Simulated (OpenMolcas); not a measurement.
# Ag⁴⁺ among point charges: CASSCF and CASPT2 levels and susceptibility, part 2 of 2

Aim: the splitting of the states of Ag⁴⁺ in the field of 6 point charges, its lowest levels with spin-orbit coupling and its magnetic susceptibility.

OpenMolcas 26.06; ANO-RCC-VDZP, DKH2, active space 7 electrons in 5 orbitals (4d), orbitals: per spin and parity. Surroundings: 6 point charges of -1.5 e arranged as an octahedron (Oh), 1.79 Å from the ion. Earlier steps stand in the parts before.

## Step 5: State interaction with spin-orbit coupling

a.inp reads:

```
&RASSI
NrOfJobIphs=2 10 40
1 2 3 4 5 6 7 8 9 10
1 2 3 4 5 6 7 8 9 10 11 12 13 14 15 16 17 18 19 20 21 22 23 24 25 26 27
28 29 30 31 32 33 34 35 36 37 38 39 40
IphNames
JOB001
JOB002
EJob
SpinOrbit
DIPRint=1.0
SOCoupling=1000.0
Subsets=2
Property=9
'ANGMOM' 1 'ANGMOM' 2 'ANGMOM' 3 'MLTPL  1' 1 'MLTPL  1' 2 'MLTPL  1' 3
'AMFI' 1 'AMFI' 2 'AMFI' 3
SOProperty=3
'ANGMOM' 1 'ANGMOM' 2 'ANGMOM' 3
```

What it wrote:

```text
SPIN-FREE ENERGIES:
  (Shifted by EMIN (a.u.) =      -5318.5340791263)

 SF State       Relative EMIN(au)   Rel lowest level(eV)    D:o, cm**(-1)      L_eff

     1             0.0000000000        0.0000000000              0.0000         3.0
     2             0.0000000000        0.0000000000              0.0000         3.0
     3             0.0000000000        0.0000000000              0.0000         3.0
     4             0.0285411067        0.7766430776           6264.0489         3.0
     5             0.0285411067        0.7766430776           6264.0489         3.0
     6             0.0285411067        0.7766430776           6264.0489         3.0
     7             0.0620761160        1.6891771694          13624.1327         3.0
    11             0.0624759105        1.7000561318          13711.8774         4.0
    12             0.0624759105        1.7000561318          13711.8774         4.0
    13             0.0853719016        2.3230877896          18736.9666         4.3
    14             0.0853719016        2.3230877896          18736.9666         4.3
    15             0.0853719016        2.3230877896          18736.9666         4.3
    16             0.0872532025        2.3742805954          19149.8645         3.9
    17             0.0872532025        2.3742805954          19149.8645         3.9
    18             0.0872532025        2.3742805954          19149.8645         3.9
    10             0.0968375889        2.6350850349          21253.3941         1.1
     8             0.0968375889        2.6350850349          21253.3941         1.1
     9             0.0968375889        2.6350850349          21253.3941         1.1
    19             0.1059635860        2.8834160654          23256.3190         4.0
    20             0.1096758229        2.9844311774          24071.0608         2.8
    21             0.1096758229        2.9844311774          24071.0608         2.8
    22             0.1096758229        2.9844311774          24071.0608         2.8
    23             0.1229160560        3.3447162749          26976.9561         4.5
    24             0.1229160560        3.3447162749          26976.9561         4.5
    25             0.1229160560        3.3447162749          26976.9561         4.5
    26             0.1251168240        3.4046022233          27459.9688         4.7
    27             0.1251168240        3.4046022233          27459.9688         4.7
    28             0.1251168240        3.4046022233          27459.9688         4.7
    29             0.1340703110        3.6482390178          29425.0321         4.2
    30             0.1340703110        3.6482390178          29425.0321         4.2
    31             0.1476370322        4.0174083066          32402.5832         3.1
    32             0.1476370322        4.0174083066          32402.5832         3.1
    33             0.1476370322        4.0174083066          32402.5832         3.1
    34             0.1504158973        4.0930250782          33012.4736         4.2
    35             0.1504158973        4.0930250782          33012.4736         4.2
    36             0.1504158973        4.0930250782          33012.4736         4.2
    37             0.1514356681        4.1207744572          33236.2874         3.3
    38             0.1514356681        4.1207744572          33236.2874         3.3
    39             0.1954397773        5.3181872670          42894.0731         3.0
    40             0.1954397773        5.3181872670          42894.0731         3.0
Eigenvalues of complex Hamiltonian:
   -----------------------------------
  (Shifted by EMIN (a.u.) =      -5318.5340791263)

 SO State       Relative EMIN(au)   Rel lowest level(eV)    D:o, cm**(-1)     J-value

     1            -0.0151409166        0.0000000000              0.0000         3.5
     2            -0.0151409166        0.0000000000              0.0000         3.5
     3            -0.0105017396        0.1262384375           1018.1817         2.9
     4            -0.0105017396        0.1262384375           1018.1817         3.8
     5            -0.0105017396        0.1262384375           1018.1817         3.1
     6            -0.0105017396        0.1262384375           1018.1817         3.7
     7            -0.0022535751        0.3506824285           2828.4445         3.2
     8            -0.0022535751        0.3506824285           2828.4445         2.8
     9            -0.0022535751        0.3506824285           2828.4445         3.2
    10            -0.0022535751        0.3506824285           2828.4445         2.8
    11             0.0050703679        0.5499770682           4435.8642         2.4
    12             0.0050703679        0.5499770682           4435.8642         2.4
    13             0.0244440432        1.0771616321           8687.8945         2.6
    14             0.0244440432        1.0771616321           8687.8945         2.6
    15             0.0244440432        1.0771616321           8687.8945         3.1
    16             0.0244440432        1.0771616321           8687.8945         3.1
    17             0.0257319271        1.1122067384           8970.5523         2.8
    18             0.0257319271        1.1122067384           8970.5523         2.8
    19             0.0299129751        1.2259788498           9888.1863         2.0
    20             0.0299129751        1.2259788498           9888.1863         2.0
    21             0.0299129751        1.2259788498           9888.1863         2.3
    22             0.0299129751        1.2259788498           9888.1863         2.3
    23             0.0318439706        1.2785239138          10311.9908         2.4
    24             0.0318439706        1.2785239138          10311.9908         2.4
    25             0.0597864379        2.0388771833          16444.6535         3.6
    26             0.0597864379        2.0388771833          16444.6535         3.6
    27             0.0597864379        2.0388771833          16444.6535         3.1
    28             0.0597864379        2.0388771833          16444.6535         3.1
    29             0.0634162054        2.1376481894          17241.2954         2.3
    30             0.0634162054        2.1376481893          17241.2954         2.2
    31             0.0634162054        2.1376481893          17241.2954         2.2
    32             0.0634162054        2.1376481894          17241.2954         2.3
    33             0.0779094092        2.5320283553          20422.1860         3.8
    34             0.0779094092        2.5320283553          20422.1860         3.8
    35             0.0779094092        2.5320283553          20422.1860         3.3
    36             0.0779094092        2.5320283553          20422.1860         3.3
    37             0.0832597245        2.6776178530          21596.4444         2.0
    38             0.0832597245        2.6776178531          21596.4444         2.0
    39             0.0832597245        2.6776178530          21596.4444         2.0
    40             0.0832597245        2.6776178531          21596.4444         2.0
    41             0.0873500801        2.7889220991          22494.1737         2.3
Weights of the five most important spin-orbit-free states for each spin-orbit state.

 SO State  Total energy (au)           Spin-free states, spin, and weights
 -------------------------------------------------------------------------------------------------------
    1        -0.015141       1 1.5  0.3191    2 1.5  0.3191    3 1.5  0.3191   19 0.5  0.0121    6 1.5  0.0077
    2        -0.015141       1 1.5  0.3191    3 1.5  0.3191    2 1.5  0.3191   19 0.5  0.0121    6 1.5  0.0077
    3        -0.010502       3 1.5  0.4518    2 1.5  0.2285    1 1.5  0.1903    5 1.5  0.0462    4 1.5  0.0346
    4        -0.010502       1 1.5  0.4009    3 1.5  0.2511    2 1.5  0.2187    6 1.5  0.0463    4 1.5  0.0346
    5        -0.010502       2 1.5  0.4226    3 1.5  0.2535    1 1.5  0.1945    4 1.5  0.0401    5 1.5  0.0365
    6        -0.010502       1 1.5  0.3751    2 1.5  0.2910    3 1.5  0.2045    6 1.5  0.0437    5 1.5  0.0319
    7        -0.002254       3 1.5  0.3011    2 1.5  0.2935    1 1.5  0.1925    6 1.5  0.0665    4 1.5  0.0510
    8        -0.002254       1 1.5  0.3402    2 1.5  0.2274    3 1.5  0.2195    5 1.5  0.0634    4 1.5  0.0601
    9        -0.002254       3 1.5  0.3054    2 1.5  0.2978    1 1.5  0.1838    6 1.5  0.0683    4 1.5  0.0496
   10        -0.002254       1 1.5  0.3329    2 1.5  0.2307    3 1.5  0.2234    5 1.5  0.0615    4 1.5  0.0603
   11         0.005070       1 1.5  0.3184    2 1.5  0.3184    3 1.5  0.3184    6 1.5  0.0125    4 1.5  0.0125
   12         0.005070       1 1.5  0.3184    2 1.5  0.3184    3 1.5  0.3184    6 1.5  0.0125    4 1.5  0.0125
```

Time for these steps: 9.7 s (1 thread of Arm Neoverse V2, shared host).

Spin-free states, with their symmetry labels:

```
state  degeneracy  E (cm-1)  free-ion L (%)
  4T1           3         0          F (98)
  4T2           3      6264         F (100)
  4A2           1     13624         F (100)
   2E           2     13712          G (55)
  2T1           3     18737          G (66)
  2T2           3     19150          G (82)
  4T1           3     21253          P (98)
  2A1           1     23256         G (100)
  2T1           3     24071          P (67)
  2T2           3     26977          H (68)
  2T1           3     27460          H (76)
   2E           2     29425          H (62)
  2T2           3     32403          D (72)
  2T1           3     33012          H (61)
   2E           2     33236          D (49)
  2T2           3     42894          F (96)
  2T1           3     44009          F (91)
  2A2           1     44626         F (100)
   2E           2     66477         D (100)
  2T2           3     66951          D (96)
```

With spin-orbit coupling:

```
E (cm-1)  Degeneracy  Label  2S+1               g
     0.0           2     Γ6     4  4.82 4.82 4.82
    1018           4     Γ8     4                
    2828           4     Γ8     4                
    4436           2     Γ7     4  0.05 0.05 0.05
    8688           4     Γ8     4                
    8971           2     Γ6     4  2.84 2.84 2.84
    9888           4     Γ8     4                
   10312           2     Γ7     4  1.96 1.96 1.96
   16445           4     Γ8     2                
   17241           4     Γ8     4                
   20422           4     Γ8     2                
   21596           4     Γ8     2                
   22494           2     Γ7     4  1.84 1.84 1.84
   22663           2     Γ6     2  0.31 0.31 0.31
   23144           4     Γ8     4                
   23657           4     Γ8     2                
   24244           2     Γ7     2  0.38 0.38 0.38
   24815           2     Γ6     4  1.85 1.85 1.85
   25787           2     Γ6     2  1.70 1.70 1.70
   28351           4     Γ8     2                
   29777           2     Γ7     2  2.25 2.25 2.25
   30213           4     Γ8     2                
   30507           2     Γ6     2  2.37 2.37 2.37
   30805           2     Γ6     2  1.47 1.47 1.47
```

Principal g values are given for doublets only; a zero marks a field direction without first-order Zeeman splitting.

Powder χT (cm³ K/mol): 2.18 at 2 K, 2.20 at 5 K, 2.22 at 10 K, 2.25 at 20 K, 2.37 at 50 K, 2.57 at 100 K, 2.77 at 150 K, 2.96 at 200 K, 3.15 at 250 K, 3.33 at 300 K.

A ligand-field fit to the states below 45000 cm-1 gives 10Dq = 7041 cm-1, B = 1067 cm-1 and C = 4310 cm-1 (C/B = 4.04), with a deviation of 123 cm-1.

## Step 6: CASPT2: IPEA 0.25, imaginary shift 0.1 (closed shells correlated: 4s 4p)

a.inp reads:

```
>>> COPY JOB001 $Project.JobIph
&CASPT2
Multistate=10 1 2 3 4 5 6 7 8 9 10
NoMult
Frozen=8 6
IPEA=0.25
Imaginary=0.1
MaxIter=60
WThr=0.0 0.3 0.05
PrWF=0.5
NoMix
>>> COPY JOB002 $Project.JobIph
&CASPT2
Multistate=40 1 2 3 4 5 6 7 8 9 10 11 12 13 14 15 16 17 18 19 20 21 22
23 24 25 26 27 28 29 30 31 32 33 34 35 36 37 38 39 40
NoMult
Frozen=8 6
IPEA=0.25
Imaginary=0.1
MaxIter=60
WThr=0.0 0.3 0.05
PrWF=0.5
NoMix
```

What it wrote:

```text
Orbital specifications:
      -----------------------

      Symmetry species                           1   2
                                                ag  au
      Frozen orbitals                            8   6
      Inactive orbitals                          1   3
      Active orbitals                            5   0
      Secondary orbitals                         7  13
      Deleted orbitals                           0   0
      Number of basis functions                 21  22
Type of calculation                        SS-CASPT2
      Fock operator                              state-specific
      IPEA shift                                 0.25
      Real shift                                 0.00
      Imaginary shift                            0.10
      The input orbitals will be transformed to quasi-canonical
Reference energy:       -5318.5340791263
      E2 (Non-variational):      -0.2469142777
      Shift correction:          -0.0000791863
      E2 (Variational):          -0.2469934640
      Total energy:           -5318.7810725902
      Residual norm:              0.0000006330
      Reference weight:           0.95912
      Contributions to the CASPT2 correlation energy
      Active & Virtual Only:         -0.0943737382
      One Inactive Excited:          -0.1112361817
      Two Inactive Excited:          -0.0413043578
Reference energy:       -5318.5340791263
      E2 (Non-variational):      -0.2465075267
      Shift correction:          -0.0000785730
      E2 (Variational):          -0.2465860997
      Total energy:           -5318.7806652260
      Residual norm:              0.0000006228
      Reference weight:           0.95927
      Contributions to the CASPT2 correlation energy
      Active & Virtual Only:         -0.0941549102
      One Inactive Excited:          -0.1111276338
      Two Inactive Excited:          -0.0412249827
::    CASPT2 Root  1     Total energy:  -5318.78107259
::    CASPT2 Root  2     Total energy:  -5318.78066523
::    CASPT2 Root  3     Total energy:  -5318.78069358
::    CASPT2 Root  4     Total energy:  -5318.75005143
::    CASPT2 Root  5     Total energy:  -5318.75005631
::    CASPT2 Root  6     Total energy:  -5318.75007404
::    CASPT2 Root  7     Total energy:  -5318.71483498
::    CASPT2 Root  8     Total energy:  -5318.69036129
::    CASPT2 Root  9     Total energy:  -5318.69032221
::    CASPT2 Root 10     Total energy:  -5318.69035259
Orbital specifications:
      -----------------------

      Symmetry species                           1   2
                                                ag  au
      Frozen orbitals                            8   6
      Inactive orbitals                          1   3
      Active orbitals                            5   0
      Secondary orbitals                         7  13
      Deleted orbitals                           0   0
      Number of basis functions                 21  22
Type of calculation                        SS-CASPT2
      Fock operator                              state-specific
      IPEA shift                                 0.25
      Real shift                                 0.00
      Imaginary shift                            0.10
      The input orbitals will be transformed to quasi-canonical
Reference energy:       -5318.4716032158
      E2 (Non-variational):      -0.2500693032
      Shift correction:          -0.0000769774
      E2 (Variational):          -0.2501462805
      Total energy:           -5318.7217494963
      Residual norm:              0.0000002063
      Reference weight:           0.95927
      Contributions to the CASPT2 correlation energy
      Active & Virtual Only:         -0.0950872112
      One Inactive Excited:          -0.1121480680
      Two Inactive Excited:          -0.0428340239
Reference energy:       -5318.4716032158
      E2 (Non-variational):      -0.2500262564
      Shift correction:          -0.0000769009
      E2 (Variational):          -0.2501031573
      Total energy:           -5318.7217063731
      Residual norm:              0.0000002292
      Reference weight:           0.95929
      Contributions to the CASPT2 correlation energy
      Active & Virtual Only:         -0.0950857439
      One Inactive Excited:          -0.1121073543
      Two Inactive Excited:          -0.0428331582
::    CASPT2 Root  1     Total energy:  -5318.72174950
::    CASPT2 Root  2     Total energy:  -5318.72170637
::    CASPT2 Root  3     Total energy:  -5318.70050351
::    CASPT2 Root  4     Total energy:  -5318.70050424
::    CASPT2 Root  5     Total energy:  -5318.70049937
::    CASPT2 Root  6     Total energy:  -5318.69940833
::    CASPT2 Root  7     Total energy:  -5318.69956125
::    CASPT2 Root  8     Total energy:  -5318.69884390
::    CASPT2 Root  9     Total energy:  -5318.68076700
::    CASPT2 Root 10     Total energy:  -5318.68501855
::    CASPT2 Root 11     Total energy:  -5318.68510774
::    CASPT2 Root 12     Total energy:  -5318.68489796
::    CASPT2 Root 13     Total energy:  -5318.66373994
::    CASPT2 Root 14     Total energy:  -5318.66373993
::    CASPT2 Root 15     Total energy:  -5318.66372850
::    CASPT2 Root 16     Total energy:  -5318.66053662
::    CASPT2 Root 17     Total energy:  -5318.66024225
::    CASPT2 Root 18     Total energy:  -5318.66003604
::    CASPT2 Root 19     Total energy:  -5318.65327336
::    CASPT2 Root 20     Total energy:  -5318.65312495
::    CASPT2 Root 21     Total energy:  -5318.64182745
::    CASPT2 Root 22     Total energy:  -5318.64186656
::    CASPT2 Root 23     Total energy:  -5318.64179623
::    CASPT2 Root 24     Total energy:  -5318.63539584
::    CASPT2 Root 25     Total energy:  -5318.63536407
::    CASPT2 Root 26     Total energy:  -5318.63538326
::    CASPT2 Root 27     Total energy:  -5318.63553935
::    CASPT2 Root 28     Total energy:  -5318.63556075
::    CASPT2 Root 29     Total energy:  -5318.60107891
::    CASPT2 Root 30     Total energy:  -5318.60109249
```

This run took 2.9 s in all on 1 thread of Arm Neoverse V2, shared host.

SS-CASPT2: lowest energy less the reference's lowest, -0.2467 hartree; reference weights 0.954 to 0.960.

States without spin-orbit coupling:

```
state  degeneracy  E (cm-1)  free-ion L (%)
  4T1           3         0          F (98)
  4T2           3      6749         F (100)
   2E           2     12967          G (55)
  4A2           1     14480         F (100)
  2T1           3     17626          G (66)
  2T2           3     17896          G (82)
  4T1           3     19855          P (98)
  2T1           3     21026          P (67)
  2A1           1     21957         G (100)
  2T2           3     25695          H (68)
  2T1           3     26455          H (76)
   2E           2     28007          H (62)
  2T2           3     30503          D (72)
   2E           2     31881          D (49)
  2T1           3     31918          H (61)
  2T2           3     39441          F (96)
  2T1           3     40847          F (91)
  2A2           1     41255         F (100)
   2E           2     61122         D (100)
  2T2           3     61447          D (96)
```

With spin-orbit coupling:

```csv
E (cm-1),Degeneracy,Label,2S+1,g
0,2,Γ6,4,4.80 4.80 4.80
1050,4,Γ8,4,
2880,4,Γ8,4,
4450,2,Γ7,4,0.13 0.13 0.13
9060,4,Γ8,4,
9430,2,Γ6,4,2.82 2.82 2.82
10250,4,Γ8,4,
10740,2,Γ7,4,2.03 2.03 2.03
15650,4,Γ8,2,
17870,4,Γ8,4,
19030,4,Γ8,2,
20010,4,Γ8,2,
21130,2,Γ7,4,1.96 1.96 1.96
21420,2,Γ6,2,0.18 0.18 0.18
21770,4,Γ8,4,
22460,4,Γ8,2,
22980,2,Γ7,2,0.53 0.53 0.53
22980,2,Γ6,2,1.15 1.15 1.15
24470,2,Γ6,2,1.71 1.71 1.71
26390,4,Γ8,2,
28440,2,Γ6,2,1.99 1.99 1.99
28500,2,Γ7,2,2.28 2.28 2.28
29060,4,Γ8,2,
29520,2,Γ6,2,2.69 2.69 2.69
```

Powder χT (cm³ K/mol): 2.17 at 2 K, 2.18 at 5 K, 2.20 at 10 K, 2.24 at 20 K, 2.35 at 50 K, 2.54 at 100 K, 2.73 at 150 K, 2.92 at 200 K, 3.10 at 250 K, 3.28 at 300 K.

A ligand-field fit to the states below 45000 cm-1 gives 10Dq = 7252 cm-1, B = 941 cm-1 and C = 4045 cm-1 (C/B = 4.30), with a deviation of 440 cm-1.

## Step 7: The methods side by side

A. CASSCF
B. SS-CASPT2, IPEA 0.25, imaginary shift 0.1 (closed shells correlated: 4s 4p)

```
method  ground state  first state of that spin (cm-1)  first gap with spin-orbit (cm-1)  χT at 300 K
     A           4T1                         4T2 6264                            1018.2         3.33
     B           4T1                         4T2 6749                            1051.1         3.28
```

## Step 8: Outcome

This closing draws on all 2 parts.

| quantity | value |
| --- | --- |
| method | SS-CASPT2, IPEA 0.25, imaginary shift 0.1 (closed shells correlated: 4s 4p) |
| spin-free ground state | 4T1, 3-fold in its orbital part |
| first state of the same spin within the active space | 4T2 at 6750 cm⁻¹ |
| lowest level | 2-fold Γ6, g = 4.80, 4.80, 4.80 |
| next level | 1051.1 cm⁻¹ |
| χT at 300 K | 3.28 cm³ K/mol |
| effective moment at 300 K | 5.12 μB |

Cost by method:

```
                                              method  time of its own steps  time with the reference
                                           A. CASSCF                  9.7 s                    9.7 s
B. SS-CASPT2, IPEA 0.25, imaginary shift 0.1, +4s 4p                  2.9 s                     13 s
```

Times are of one thread on a shared host.

The spin-free ground state (4T1) comes to 98 % from free-ion F terms and keeps the highest spin of the shell. χT at 300 K is 3.28, against 1.88 cm³ K/mol for the spin alone, so orbital moment adds to it. An active space of the d shell alone favours high spin; real ions in strong fields can be low spin. A ligand-field fit to the states below 45000 cm-1 gives 10Dq = 7252 cm-1, B = 941 cm-1 and C = 4045 cm-1 (C/B = 4.30), with a deviation of 440 cm-1. CASPT2 does not keep the components of a term degenerate, and the means are used. The field of point charges can differ much from that of real complexes. With metal d orbitals alone active, the gaps between spin states are rough; where two lie within a few thousand cm-1, their order is open. This is an electrostatic model: the charges have no orbitals.
